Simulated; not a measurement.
**LiLa2HO3 (Immm): Bi in place of La**

Program: an electronic-structure code. Level of theory: DFT PBEsol, scalar-relativistic, plane waves, PAW. These are calculated values, not measurements.

### Step 1. Starting point

The cell holds 28 atoms (BiH4La7Li4O12): a = 6.889 Å, b = 7.070 Å, c = 7.478 Å, α = 90.00°, β = 105.75°, γ = 104.87°.

The coordinates of this cell stand in the input of its own run.

The host was relaxed before at PBEsol: a = 3.535 Å, b = 3.739 Å, c = 12.782 Å, α = 90.00°, β = 90.00°, γ = 90.00° (conventional cell), 12.068 Å³/atom.

Places, in fractions of the supercell: Bi in place of La at (0.273, 0.318, 0.318). Its neighbours start displaced at random by about 0.05 Å.

### Step 2. Band edges of the host over the zone

Input file input.yaml:

```yaml
crystal:
  lattice:
    - [-1.7675757063, 1.8695458672, 6.3910379092]
    - [1.7675757063, -1.8695458672, 6.3910379092]
    - [1.7675757063, 1.8695458672, -6.3910379092]
  atoms:
    - { symbol: H, position: [0.0, 0.5, 0.5] }
    - { symbol: La, position: [0.3635853593, 0.3635853593, 0.0] }
    - { symbol: La, position: [0.6364146407, 0.6364146407, 0.0] }
    - { symbol: Li, position: [0.0, 0.0, 0.0] }
    - { symbol: O, position: [0.5, 0.0, 0.5] }
    - { symbol: O, position: [0.8238554294, 0.8238554294, 0.0] }
    - { symbol: O, position: [0.1761445706, 0.1761445706, 0.0] }
basis:
  ecutwfc: 420
  xc_grid: 2
kpoints:
  mp_grid: { grid: [10, 10, 10] }
  band_path: { path: [VBM, CBM], npoints: 2 }
hamiltonian:
  xc: pbesol
scf:
  occupations: { method: gaussian, width: 0.02 }
output:
  forces: true
  stress: true
  eigenvalues: true
```

Launch:

```console
dft run input.yaml --threads 8 --pin off --max-ram 14336MiB --backend cpu --events-out ev --progress --plain --runs-dir out
```

**Question.** How long does this run take on 8 threads of Intel Xeon at 2.50GHz (Skylake/Cascade Lake), shared host, and how much memory does it need?

About 32 s, with a peak of 0.73 GiB.
